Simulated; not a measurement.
# Nudged elastic band run: Mg$_{8}$CuO$_{8}$

The input (input.yaml):

```yaml
crystal:
  lattice:
    - [0.0, 4.305, 4.305]
    - [4.305, 0.0, 4.305]
    - [4.305, 4.305, 0.0]
  atoms:
    - { symbol: Mg, position: [-0.01611424, 0.04911489, -0.01602376] }
    - { symbol: O, position: [0.26025938, 0.21986452, 0.26033945] }
    - { symbol: Mg, position: [0.00627001, -0.00202551, 0.49832702] }
    - { symbol: O, position: [0.25002618, 0.25006088, 0.75044168] }
    - { symbol: Mg, position: [-0.01606782, 0.48365045, -0.01597469] }
    - { symbol: O, position: [0.26033185, 0.76009952, 0.26041049] }
    - { symbol: Mg, position: [-0.01616362, 0.48356634, 0.54961334] }
    - { symbol: O, position: [0.26021136, 0.75996968, 0.72034396] }
    - { symbol: Mg, position: [0.49824232, -0.00202216, 0.00634898] }
    - { symbol: O, position: [0.75034872, 0.25006369, 0.25011175] }
    - { symbol: Mg, position: [0.49820872, -0.00204867, 0.49829513] }
    - { symbol: O, position: [0.75032469, 0.25003299, 0.75042147] }
    - { symbol: Mg, position: [0.5494873, 0.4835787, -0.016061] }
    - { symbol: O, position: [0.72022314, 0.75998252, 0.26030411] }
    - { symbol: Mg, position: [0.49822768, 0.50603349, 0.49831562] }
    - { symbol: O, position: [0.75033974, 0.74976775, 0.75043541] }
    - { symbol: Cu, position: [0.1253591, 0.62495363, 0.12549754] }
magnetization:
  spin_polarized: true
basis:
  ecutwfc: 420.0
kpoints:
  mp_grid: { grid: [2, 2, 2] }
hamiltonian:
  xc: pbe
  pseudopotentials: { kind: paw, paw: { folder: soft_1 } }
scf:
  occupations: { method: gaussian, width: 0.05 }
  lower_state_search: "off"
neb:
  images: 5
  f_tol: 0.05
  initial_path: idpp
  max_iterations: 24
  optimiser: fire
  final_atoms:
    - { symbol: Mg, position: [-0.00637684, 0.0022838, 0.00187671] }
    - { symbol: O, position: [0.27962189, 0.24027434, 0.23989301] }
    - { symbol: Mg, position: [0.01656296, -0.04937026, 0.51622774] }
    - { symbol: O, position: [0.25012287, 0.24993652, 0.74980183] }
    - { symbol: Mg, position: [0.01656003, 0.51664677, -0.04978362] }
    - { symbol: O, position: [0.25012448, 0.75020684, 0.24952832] }
    - { symbol: Mg, position: [0.01656244, 0.5166483, 0.51622672] }
    - { symbol: O, position: [0.25012302, 0.75020561, 0.74980211] }
    - { symbol: Mg, position: [0.50220053, 0.00228414, 0.00187694] }
    - { symbol: O, position: [0.74019519, 0.2402739, 0.23989251] }
    - { symbol: Mg, position: [0.50219459, 0.00227774, 0.49331703] }
    - { symbol: O, position: [0.74020692, 0.24028535, 0.77928574] }
    - { symbol: Mg, position: [0.50220185, 0.49370225, 0.0018779] }
    - { symbol: O, position: [0.74019347, 0.77970735, 0.23989058] }
    - { symbol: Mg, position: [0.45054643, 0.51664819, 0.51622645] }
    - { symbol: O, position: [0.74985315, 0.75020565, 0.7498022] }
    - { symbol: Cu, position: [-0.12494197, 0.37514067, 0.37472726] }
  order_check: false
```

Run as:

```bash
$ dft run input.yaml --threads 2 --pin off --max-ram 5120MiB --backend cpu --events-out ev --progress --plain --runs-dir out
```

Output, in part (warnings, iteration lines):

```
NEB end point (image 0): max|allowed force component| = 2.701e-2 eV/Å (the criterion of neb.relax_end_points is 1.000e-2)
NEB end point (image 6): max|allowed force component| = 3.158e-3 eV/Å (the criterion of neb.relax_end_points is 1.000e-2)
NEB iter   1: max|band force component| = 8.938e0 eV/Å  barrier→ = 3.5201 eV  barrier← = 3.5208 eV  Δτ_max = 0.1741 Å  (93 SCF iters)
NEB iter   2: max|band force component| = 1.719e0 eV/Å  barrier→ = 1.7897 eV  barrier← = 1.7904 eV  Δτ_max = 0.0335 Å  (49 SCF iters)
NEB iter   3: max|band force component| = 9.732e-1 eV/Å  barrier→ = 1.5110 eV  barrier← = 1.5116 eV  Δτ_max = 0.0430 Å  (43 SCF iters)
NEB iter   4: max|band force component| = 1.467e0 eV/Å  barrier→ = 1.2707 eV  barrier← = 1.2713 eV  Δτ_max = 0.0562 Å  (52 SCF iters)
NEB iter   5: max|band force component| = 1.116e0 eV/Å  barrier→ = 1.0868 eV  barrier← = 1.0874 eV  Δτ_max = 0.0193 Å  (52 SCF iters)
NEB iter   6: max|band force component| = 3.925e-1 eV/Å  barrier→ = 1.0488 eV  barrier← = 1.0494 eV  CI = image 3  Δτ_max = 0.0240 Å  (45 SCF iters)
NEB iter   7: max|band force component| = 7.934e-1 eV/Å  barrier→ = 1.0484 eV  barrier← = 1.0490 eV  CI = image 3  Δτ_max = 0.0035 Å  (45 SCF iters)
NEB iter   8: max|band force component| = 6.269e-1 eV/Å  barrier→ = 1.0419 eV  barrier← = 1.0425 eV  CI = image 3  Δτ_max = 0.0063 Å  (28 SCF iters)
NEB iter   9: max|band force component| = 3.310e-1 eV/Å  barrier→ = 1.0334 eV  barrier← = 1.0341 eV  CI = image 3  Δτ_max = 0.0075 Å  (32 SCF iters)
NEB iter  10: max|band force component| = 1.560e-1 eV/Å  barrier→ = 1.0283 eV  barrier← = 1.0290 eV  CI = image 3  Δτ_max = 0.0065 Å  (34 SCF iters)
NEB iter  11: max|band force component| = 3.380e-1 eV/Å  barrier→ = 1.0281 eV  barrier← = 1.0287 eV  CI = image 3  Δτ_max = 0.0016 Å  (34 SCF iters)
NEB iter  12: max|band force component| = 2.731e-1 eV/Å  barrier→ = 1.0267 eV  barrier← = 1.0273 eV  CI = image 3  Δτ_max = 0.0028 Å  (23 SCF iters)
NEB iter  13: max|band force component| = 1.572e-1 eV/Å  barrier→ = 1.0246 eV  barrier← = 1.0253 eV  CI = image 3  Δτ_max = 0.0034 Å  (27 SCF iters)
NEB iter  14: max|band force component| = 1.202e-1 eV/Å  barrier→ = 1.0229 eV  barrier← = 1.0236 eV  CI = image 3  Δτ_max = 0.0032 Å  (30 SCF iters)
NEB iter  15: max|band force component| = 1.092e-1 eV/Å  barrier→ = 1.0219 eV  barrier← = 1.0225 eV  CI = image 3  Δτ_max = 0.0024 Å  (30 SCF iters)
NEB iter  16: max|band force component| = 1.833e-1 eV/Å  barrier→ = 1.0209 eV  barrier← = 1.0216 eV  CI = image 3  Δτ_max = 0.0027 Å  (30 SCF iters)
NEB iter  17: max|band force component| = 1.878e-1 eV/Å  barrier→ = 1.0195 eV  barrier← = 1.0202 eV  CI = image 3  Δτ_max = 0.0032 Å  (32 SCF iters)
NEB iter  18: max|band force component| = 1.128e-1 eV/Å  barrier→ = 1.0175 eV  barrier← = 1.0182 eV  CI = image 3  Δτ_max = 0.0038 Å  (32 SCF iters)
NEB iter  19: max|band force component| = 4.903e-2 eV/Å  barrier→ = 1.0160 eV  barrier← = 1.0166 eV  CI = image 3  Δτ_max = 0.0000 Å  (34 SCF iters)
```

It converged. The order of the stationary point at the top wasn't checked. Limits of this set-up: coarse k mesh, a small cell, in which the defect meets its images.

Final band (atoms are numbered from 1 in the order of the input):

```json
{"image": "0", "path coordinate (Å)": "0.00", "energy (eV)": "0.00", "Mg1–Cu17 (Å)": "2.11", "O6–Cu17 (Å)": "2.01", "O8–Cu17 (Å)": "2.01"}
{"image": "1", "path coordinate (Å)": "0.45", "energy (eV)": "0.16", "Mg1–Cu17 (Å)": "2.17", "O6–Cu17 (Å)": "2.13", "O8–Cu17 (Å)": "2.09"}
{"image": "2", "path coordinate (Å)": "0.89", "energy (eV)": "0.68", "Mg1–Cu17 (Å)": "2.31", "O6–Cu17 (Å)": "2.35", "O8–Cu17 (Å)": "2.29"}
{"image": "3", "path coordinate (Å)": "1.34", "energy (eV)": "1.02", "Mg1–Cu17 (Å)": "2.57", "O6–Cu17 (Å)": "2.65", "O8–Cu17 (Å)": "2.60"}
{"image": "4", "path coordinate (Å)": "1.78", "energy (eV)": "0.68", "Mg1–Cu17 (Å)": "2.88", "O6–Cu17 (Å)": "2.99", "O8–Cu17 (Å)": "2.95"}
{"image": "5", "path coordinate (Å)": "2.22", "energy (eV)": "0.16", "Mg1–Cu17 (Å)": "3.24", "O6–Cu17 (Å)": "3.31", "O8–Cu17 (Å)": "3.28"}
{"image": "6", "path coordinate (Å)": "2.67", "energy (eV)": "0.00", "Mg1–Cu17 (Å)": "3.56", "O6–Cu17 (Å)": "3.57", "O8–Cu17 (Å)": "3.57"}
```

Run time: 8.8 min on 2 threads of Intel(R) Xeon(R) Platinum 8175M CPU @ 2.50GHz (Skylake/Cascade Lake) (shared host), peak memory 1.2 GiB.
